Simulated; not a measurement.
# BGeC (doublet): correlated methods under varied settings

Aim: run BGeC (doublet) at one geometry under a spread of methods and options, and see what each costs and gives.

Program: an electronic-structure code, Gaussian basis. Level of theory: the settings change from run to run. These are calculated values, not measurements.

26 further runs of the same task are left out: 12 that didn't finish, 14 set aside as unsound or not needed. Runs told in other sessions of the task aren't counted.

## 1. The system

The geometry is a PBE0/def2-TZVP stationary point (not a proven minimum) of the parent state, kept for this charge and spin. No spin-orbit coupling is included. The filled d shell of Ge may be among the frozen orbitals whatever the setting's name suggests.

3 atoms, charge 0, spin multiplicity 2.

Atoms are counted from 1 here; the program's logs count them from 0.

Bond lengths: B1–C2 1.397 Å, C2–Ge3 1.899 Å. Angles: B1–C2–Ge3 180.0°.

Coordinates:

| atom | x (Å) | y (Å) | z (Å) |
| --- | --- | --- | --- |
| B1 | 0.0000 | 0.0000 | 1.5643 |
| C2 | 0.0000 | 0.0000 | 0.1671 |
| Ge3 | 0.0000 | 0.0000 | -1.7314 |

## 2. MP2 on ROHF/cc-pVDZ

in.yaml

```yaml
crystal:
  periodic: [false, false, false]
  atoms:
    - {symbol: B, position_ang: [0.000000, 0.000000, 1.564300]}
    - {symbol: C, position_ang: [0.000000, 0.000000, 0.167100]}
    - {symbol: Ge, position_ang: [0.000000, 0.000000, -1.731400]}
basis:
  gaussian: {orbitals: cc-pVDZ}
magnetization: {spin_polarized: false, initial_magnetization: 1}
correlation: {method: mp2, electrons: valence}
accuracy: high
output: {forces: true}
```

Started as:

```bash
$ dft run in.yaml --threads 1 --pin off --events-out ev --progress --plain --max-ram 2393MiB
```

Standard output:

```text
Functional definition: HF
  name "HF"
  cite "Fock, Z. Phys. 61, 126 (1930) doi:10.1007/BF01340294"
  parent pbe
  exchange = exact_x
  correlation = 0
1081 factors; integrals over basis functions are off by at most 4.4e-9 eV
mean field evaluation 1: about -58165.3218 eV, gradient 3.2e1 eV
mean field evaluation 2: about -58165.3294 eV, gradient 3.2e1 eV
mean field evaluation 4: about -58169.9170 eV, gradient 4.8e0 eV
mean field evaluation 8: about -58170.2921 eV, gradient 2.9e-1 eV
mean field evaluation 16: about -58168.9771 eV, gradient 2.3e0 eV
mean field evaluation 32: about -58166.2043 eV, gradient 1.7e-8 eV
mean field evaluation 64: about -58170.2834 eV, gradient 2.9e-1 eV
mean field -58170.29291604 eV, -2137.7188354237 hartree, gradient 1.2e-8 eV, S^2 0.750000; 6 other end points of the search recorded, 0 dependent functions left out
unrestricted determinant -58170.63203971 eV, -2137.7312979886 hartree, S^2 1.4123
11 core orbitals not correlated: weight in the atoms' cores, before any rotation towards them, 1.000 or more for the frozen orbitals, at most 0.000 for the correlated occupied ones
reference -58170.29291604 eV, -2137.7188354237 hartree; 11, 10 occupied and 33, 34 virtual orbitals, 1081 factors
second order -7.62385586 eV of doubles, -0.03415471 eV of singles
the calculation of the forces begins
Total energy: -58177.95092661 eV, -2138.0002621215 hartree
Atom 0 at     0.000000     0.000000     1.564300 Å, force    -0.000000    -0.000000     0.098414 eV/Å
Atom 1 at     0.000000     0.000000     0.167100 Å, force     0.000000     0.000000    -2.846428 eV/Å
Atom 2 at     0.000000     0.000000    -1.731400 Å, force    -0.000000    -0.000000     2.748014 eV/Å
Dipole moment:    -0.000000    -0.000000    -0.200157 e Å
```

Wall time 5.5 s (1 thread of Arm Neoverse V2, shared host).

## 3. HF (ROHF)/cc-pVDZ

in.yaml: that of step 2 with these lines changed.

```diff
@@ -9,4 +9,3 @@
 magnetization: {spin_polarized: false, initial_magnetization: 1}
-correlation: {method: mp2, electrons: valence}
-accuracy: high
-output: {forces: true}
+hamiltonian: {xc: hf}
+output: {forces: true, orbitals: {seedname: orbitals}}
```

Same command.

Standard output (excerpt; [...] marks lines left out):

```text
Functional definition: HF
  name "HF"
  cite "Fock, Z. Phys. 61, 126 (1930) doi:10.1007/BF01340294"
  parent pbe
[...]
597 factors; integrals over basis functions are off by at most 7.4e-4 eV
[...]
mean field -58170.29282764 eV, -2137.7188321752 hartree, gradient 1.7e-5 eV, S^2 0.750000; 0 other end points of the search recorded, 0 dependent functions left out
[...]
reference -58170.29282764 eV, -2137.7188321752 hartree; 22, 21 occupied and 33, 34 virtual orbitals, 597 factors
Total energy: -58170.29282764 eV, -2137.7188321752 hartree
Atom 0 at     0.000000     0.000000     1.564300 Å, force     0.000000    -0.000000    -1.774556 eV/Å
Atom 1 at     0.000000     0.000000     0.167100 Å, force    -0.000000     0.000000    -2.618395 eV/Å
Atom 2 at     0.000000     0.000000    -1.731400 Å, force     0.000000    -0.000000     4.392951 eV/Å
Dipole moment:     0.000000    -0.000000    -0.347143 e Å
```

It took 1.2 s on 1 thread of Arm Neoverse V2, shared host.

## 4. CASSCF(1,2)/STO-3G

in.yaml: that of step 3 with these lines changed.

```diff
@@ -7,5 +7,6 @@
 basis:
-  gaussian: {orbitals: cc-pVDZ}
+  gaussian: {orbitals: STO-3G}
 magnetization: {spin_polarized: false, initial_magnetization: 1}
-hamiltonian: {xc: hf}
-output: {forces: true, orbitals: {seedname: orbitals}}
+correlation: {active_space: {window: {electrons: 1, orbitals: 2}}}
+accuracy: high
+scf: {lower_state_search: off}
```

Launched as before.

Standard output (excerpt; [...] marks lines left out):

```text
Functional definition: HF
  name "HF"
  cite "Fock, Z. Phys. 61, 126 (1930) doi:10.1007/BF01340294"
  parent pbe
[...]
403 factors; integrals over basis functions are off by at most 3.5e-9 eV
[...]
mean field -57504.52485123 eV, -2113.2523103159 hartree, gradient 1.5e-8 eV, S^2 0.750000; 0 other end points of the search recorded, 0 dependent functions left out
reference -57504.52485123 eV, -2113.2523103159 hartree; 22, 21 occupied and 6, 7 virtual orbitals, 403 factors
state -57504.52485123 eV, -2113.2523103159 hartree
Total energy: -57504.52485123 eV, -2113.2523103159 hartree
Checks for a lower state left out: stability, starts, cluster_reference, orbital_swaps, neighbouring_geometries, increment
```

Run time: 0.18 s. Hardware: 1 thread of Arm Neoverse V2, shared host.

From the report: 2 determinants; active occupations 1.00, 0.00. With so small a space the active step adds no correlation: the energy is the mean field's.

## 5. CASSCF(7,4)/cc-pVDZ

in.yaml

```yaml
crystal:
  periodic: [false, false, false]
  atoms:
    - {symbol: B, position_ang: [0.000000, 0.000000, 1.564300]}
    - {symbol: C, position_ang: [0.000000, 0.000000, 0.167100]}
    - {symbol: Ge, position_ang: [0.000000, 0.000000, -1.731400]}
basis:
  gaussian: {orbitals: cc-pVDZ, fitting: {mean_field: def2-universal-jkfit}}
magnetization: {spin_polarized: false, initial_magnetization: 1}
correlation: {active_space: {window: {electrons: 7, orbitals: 4}, states: [{multiplicity: 2, weights: [0.5, 1, 1]}]}}
```

The command is unchanged.

Standard output:

```text
Functional definition: HF
  name "HF"
  cite "Fock, Z. Phys. 61, 126 (1930) doi:10.1007/BF01340294"
  parent pbe
  exchange = exact_x
  correlation = 0
416 factors; integrals over basis functions are off by at most 3.9e-2 eV
mean field evaluation 1: about -58165.3281 eV, gradient 3.2e1 eV
mean field evaluation 2: about -58164.3549 eV, gradient 3.8e1 eV
mean field evaluation 4: about -58170.2354 eV, gradient 2.6e0 eV
mean field evaluation 8: about -58170.2909 eV, gradient 8.6e-7 eV
mean field evaluation 16: about -58166.2023 eV, gradient 1.7e-1 eV
mean field evaluation 32: about -58168.9563 eV, gradient 2.4e0 eV
mean field -58170.29087897 eV, -2137.7187605628 hartree, gradient 8.6e-7 eV, S^2 0.750000; 6 other end points of the search recorded, 0 dependent functions left out
reference -58170.29087897 eV, -2137.7187605628 hartree; 22, 21 occupied and 33, 34 virtual orbitals, 416 factors
state -58168.97334962 eV, -2137.6703422521 hartree
state -58168.93232444 eV, -2137.6688346047 hartree
state -58168.93232444 eV, -2137.6688346047 hartree
Total energy: -58168.94052947 eV, -2137.6691361342 hartree
```

It took 3.3 s on 1 thread of Arm Neoverse V2, shared host.

From the report: 4 determinants; active occupations (of the averaged states) 2.00, 1.80, 1.60, 1.60.

## 6. CCSD(T) on UHF/6-31G

in.yaml

```yaml
crystal:
  periodic: [false, false, false]
  atoms:
    - {symbol: B, position_ang: [0.000000, 0.000000, 1.564300]}
    - {symbol: C, position_ang: [0.000000, 0.000000, 0.167100]}
    - {symbol: Ge, position_ang: [0.000000, 0.000000, -1.731400]}
basis:
  gaussian: {orbitals: 6-31G}
magnetization: {spin_polarized: true, initial_magnetization: 1}
correlation: {method: ccsd_t, electrons: outside_noble_gas}
scf: {lower_state_search: off}
```

Same command.

Standard output (excerpt; [...] marks lines left out):

```text
Functional definition: HF
  name "HF"
  cite "Fock, Z. Phys. 61, 126 (1930) doi:10.1007/BF01340294"
  parent pbe
[...]
503 factors; integrals over basis functions are off by at most 4.6e-4 eV
[...]
mean field -58161.79504752 eV, -2137.4065445156 hartree, gradient 2.0e-6 eV, S^2 1.356421; 0 other end points of the search recorded, 0 dependent functions left out
16 core orbitals not correlated: weight in the atoms' cores, before any rotation towards them, 0.997 or more for the frozen orbitals, at most 0.001 for the correlated occupied ones
reference -58161.79504752 eV, -2137.4065445156 hartree; 6, 5 occupied and 25, 26 virtual orbitals, 503 factors
second order -4.37574076 eV of doubles, -0.00000000 eV of singles
cycle   1  -4.50902578 eV  change   -1.3e-1 eV  update   1.3e-1
[...]
cycle  15  -5.14331253 eV  change    7.4e-7 eV  update   9.2e-6
perturbative correction -0.36823215 eV, -0.0135322819 hartree
Total energy: -58167.30659220 eV, -2137.6090900469 hartree
Checks for a lower state left out: stability, starts, cluster_reference, orbital_swaps, neighbouring_geometries, increment
```

Wall time 1.2 s (1 thread of Arm Neoverse V2, shared host).

From the report: ⟨S²⟩ of the determinant 1.356 (pure doublet: 0.75); correlation -5.5115 eV; T1 0.083; largest double amplitude 0.10. The determinant of CCSD(T) (⟨S²⟩ 1.36) is far from a pure spin state, so its energy mixes those of several spin states; high orders of coupled cluster remove much of that, low ones don't.

## 7. MRCISD+Q(relaxed)(7,4)/STO-3G

in.yaml

```yaml
crystal:
  periodic: [false, false, false]
  atoms:
    - {symbol: B, position_ang: [0.000000, 0.000000, 1.564300]}
    - {symbol: C, position_ang: [0.000000, 0.000000, 0.167100]}
    - {symbol: Ge, position_ang: [0.000000, 0.000000, -1.731400]}
basis:
  gaussian: {orbitals: STO-3G}
magnetization: {spin_polarized: false, initial_magnetization: 1}
correlation: {method: fic_mrcisd_q_relaxed, electrons: outside_noble_gas, active_space: {window: {electrons: 7, orbitals: 4}}}
accuracy: high
```

Same command.

Standard output (excerpt; [...] marks lines left out):

```text
Functional definition: HF
  name "HF"
  cite "Fock, Z. Phys. 61, 126 (1930) doi:10.1007/BF01340294"
  parent pbe
[...]
403 factors; integrals over basis functions are off by at most 3.5e-9 eV
[...]
mean field -57504.52485123 eV, -2113.2523103159 hartree, gradient 1.5e-8 eV, S^2 0.750000; 10 other end points of the search recorded, 0 dependent functions left out
reference -57504.52485123 eV, -2113.2523103159 hartree; 22, 21 occupied and 6, 7 virtual orbitals, 403 factors
state -57504.52485123 eV, -2113.2523103159 hartree
contracted CI cycle   1: correlation 0.00000000 eV, 0.0000000000 hartree, residual 1.40e1 eV
contracted CI cycle   2: correlation -4.32235285 eV, -0.1588435374 hartree, residual 2.92e0 eV
contracted CI cycle   3: correlation -4.59282970 eV, -0.1687833782 hartree, residual 1.28e0 eV
contracted CI cycle   4: correlation -4.63882358 eV, -0.1704736222 hartree, residual 4.84e-1 eV
[...]
contracted CI cycle  14: correlation -3.96460392 eV, -0.1456965066 hartree, residual 5.70e-5 eV
contracted CI cycle  15: correlation -3.96460392 eV, -0.1456965066 hartree, residual 2.38e-5 eV
contracted CI cycle  16: correlation -3.96460392 eV, -0.1456965066 hartree, residual 1.05e-5 eV
contracted CI cycle  17: correlation -3.96460392 eV, -0.1456965066 hartree, residual 4.74e-6 eV
contracted CI cycle  18: correlation -3.96460392 eV, -0.1456965066 hartree, residual 2.06e-6 eV
contracted CI cycle  19: correlation -3.96460392 eV, -0.1456965066 hartree, residual 8.79e-7 eV
contracted CI cycle  20: correlation -3.96460392 eV, -0.1456965066 hartree, residual 3.73e-7 eV
state -57503.03415972 eV, -2113.1975284131 hartree; corrected -57507.64615064 eV, -2113.3670159536 hartree
state -57504.52485123 eV, -2113.2523103159 hartree; corrected -57509.86450917 eV, -2113.4485391256 hartree
WARN: 3 active orbitals are nearly empty or full. The corrections depend on them more than the energy does, and are more stable in an active space without them
Total energy: -57509.86450917 eV, -2113.4485391256 hartree
```

Wall time 4.5 s (1 thread of Arm Neoverse V2, shared host).

From the report: 2 determinants; active occupations 2.00, 2.00, 2.00, 1.00. The report marks this result as in doubt.

## 8. BCCD/cc-pVDZ

in.yaml

```yaml
crystal:
  periodic: [false, false, false]
  atoms:
    - {symbol: B, position_ang: [0.000000, 0.000000, 1.564300]}
    - {symbol: C, position_ang: [0.000000, 0.000000, 0.167100]}
    - {symbol: Ge, position_ang: [0.000000, 0.000000, -1.731400]}
basis:
  gaussian: {orbitals: cc-pVDZ}
magnetization: {spin_polarized: false, initial_magnetization: 1}
hamiltonian: {xc: {name: PBE}}
correlation: {method: bccd, electrons: outside_noble_gas}
```

Launched as before.

Standard output (excerpt; [...] marks lines left out):

```text
Functional definition: PBE
  name "PBE"
  cite "Perdew, Burke & Ernzerhof, Phys. Rev. Lett. 77, 3865 (1996) doi:10.1103/PhysRevLett.77.3865"
  parent pbe
[...]
597 factors; integrals over basis functions are off by at most 7.4e-4 eV
[...]
mean field -58214.84155907 eV, -2139.3559678589 hartree, gradient 1.8e-6 eV, S^2 0.750000; 2 other end points of the search recorded, 0 dependent functions left out
[...]
unrestricted determinant -58170.63195104 eV, -2137.7312947301 hartree, S^2 1.4123
16 core orbitals not correlated: weight in the atoms' cores, before any rotation towards them, 0.999 or more for the frozen orbitals, at most 0.000 for the correlated occupied ones
reference -58169.26172608 eV, -2137.6809398918 hartree; 6, 5 occupied and 33, 34 virtual orbitals, 597 factors
second order -8.07265810 eV of doubles, -0.56268870 eV of singles
cycle   1  -7.59731274 eV  change     1.0e0 eV  update   1.8e-1
[...]
cycle  16  -8.25258410 eV  change    1.4e-5 eV  update   1.1e-5
Total energy: -58177.51431018 eV, -2137.9842167635 hartree
```

It took 4.2 s on 1 thread of Arm Neoverse V2, shared host.

From the report: correlation -8.2526 eV; largest double amplitude 0.08.

## 9. MP2 on ROHF/def2-SVP

in.yaml: that of step 8 with these lines changed.

```diff
@@ -7,5 +7,5 @@
 basis:
-  gaussian: {orbitals: cc-pVDZ}
+  gaussian: {orbitals: def2-SVP}
 magnetization: {spin_polarized: false, initial_magnetization: 1}
-hamiltonian: {xc: {name: PBE}}
-correlation: {method: bccd, electrons: outside_noble_gas}
+correlation: {method: mp2, electrons: outside_noble_gas}
+scf: {lower_state_search: light}
```

The command is unchanged.

Standard output (excerpt; [...] marks lines left out):

```text
Functional definition: HF
  name "HF"
  cite "Fock, Z. Phys. 61, 126 (1930) doi:10.1007/BF01340294"
  parent pbe
[...]
606 factors; integrals over basis functions are off by at most 1.2e-3 eV
[...]
mean field -58162.49710170 eV, -2137.4323445309 hartree, gradient 1.4e-6 eV, S^2 0.750000; 8 other end points of the search recorded, 0 dependent functions left out
[...]
unrestricted determinant -58162.81123053 eV, -2137.4438885527 hartree, S^2 1.3774
16 core orbitals not correlated: weight in the atoms' cores, before any rotation towards them, 0.999 or more for the frozen orbitals, at most 0.000 for the correlated occupied ones
reference -58162.49710170 eV, -2137.4323445309 hartree; 6, 5 occupied and 38, 39 virtual orbitals, 606 factors
second order -7.05877958 eV of doubles, -0.03267313 eV of singles
Total energy: -58169.58855441 eV, -2137.6929506113 hartree
```

It took 2.7 s on 1 thread of Arm Neoverse V2, shared host.

## 10. CCSD(T) on UHF/def2-SVP

in.yaml

```yaml
crystal:
  periodic: [false, false, false]
  atoms:
    - {symbol: B, position_ang: [0.000000, 0.000000, 1.564300]}
    - {symbol: C, position_ang: [0.000000, 0.000000, 0.167100]}
    - {symbol: Ge, position_ang: [0.000000, 0.000000, -1.731400]}
basis:
  gaussian: {orbitals: def2-SVP}
magnetization: {spin_polarized: true, initial_magnetization: 1}
correlation: {method: ccsd_t, electrons: outside_noble_gas, diis_vectors: 2}
scf: {omitted_lower_state_checks: [cluster_reference]}
```

Same command.

Standard output (excerpt; [...] marks lines left out):

```text
Functional definition: HF
  name "HF"
  cite "Fock, Z. Phys. 61, 126 (1930) doi:10.1007/BF01340294"
  parent pbe
[...]
606 factors; integrals over basis functions are off by at most 1.2e-3 eV
[...]
mean field -58162.81123054 eV, -2137.4438885531 hartree, gradient 7.8e-6 eV, S^2 1.377348; 17 other end points of the search recorded, 0 dependent functions left out
16 core orbitals not correlated: weight in the atoms' cores, before any rotation towards them, 0.999 or more for the frozen orbitals, at most 0.000 for the correlated occupied ones
reference -58162.81123054 eV, -2137.4438885531 hartree; 6, 5 occupied and 38, 39 virtual orbitals, 606 factors
second order -6.28655132 eV of doubles, -0.00000000 eV of singles
cycle   1  -6.51438010 eV  change   -2.3e-1 eV  update   1.3e-1
[...]
cycle  20  -7.19394080 eV  change    4.1e-7 eV  update   4.9e-6
perturbative correction -0.51316944 eV, -0.0188586291 hartree
Total energy: -58170.51834078 eV, -2137.7271196303 hartree
Checks for a lower state left out: cluster_reference
```

Wall time 9 s (1 thread of Arm Neoverse V2, shared host).

From the report: ⟨S²⟩ of the determinant 1.377 (pure doublet: 0.75); correlation -7.7071 eV; T1 0.083; largest double amplitude 0.09. The determinant of CCSD(T) (⟨S²⟩ 1.38) is far from a pure spin state, so its energy mixes those of several spin states; high orders of coupled cluster remove much of that, low ones don't.

## 11. All runs side by side

 † marks a result that the program doubts.

| level | correlated | functions | energy (eV) | time |
| --- | --- | --- | --- | --- |
| MP2 on ROHF/cc-pVDZ | valence | 55 | -58177.9509 | 5.5 s |
| HF (ROHF)/cc-pVDZ |  | 55 | -58170.2928 | 1.2 s |
| CASSCF(1,2)/STO-3G |  | 28 | -57504.5249 | 0.18 s |
| CASSCF(7,4)/cc-pVDZ (mean of several states) |  | 55 | -58168.9405 | 3.3 s |
| CCSD(T) on UHF/6-31G | outside noble gas | 47 | -58167.3066 | 1.2 s |
| MRCISD+Q(relaxed)(7,4)/STO-3G † | outside noble gas | 28 | -57509.8645 | 4.5 s |
| BCCD/cc-pVDZ (on PBE orbitals) | outside noble gas | 55 | -58177.5143 | 4.2 s |
| MP2 on ROHF/def2-SVP | outside noble gas | 60 | -58169.5886 | 2.7 s |
| CCSD(T) on UHF/def2-SVP | outside noble gas | 60 | -58170.5183 | 9 s |

## 12. Summary of results

| quantity | value |
| --- | --- |
| runs | 9 |
| quickest | CASSCF(1,2)/STO-3G, 0.18 s |
| slowest | CCSD(T) on UHF/def2-SVP, 9 s |

What this shows: Total energies in different bases, with other cores or another treatment of relativity can't be set against each other. «valence» and «outside noble gas» are the program's key words; the logs give how many orbitals each freezes, and for Ga to Kr the 3d shell needn't follow the word's plain sense. CCSD(T) on UHF/def2-SVP took 50 times as long as CASSCF(1,2)/STO-3G; the jobs differ in more than the method.
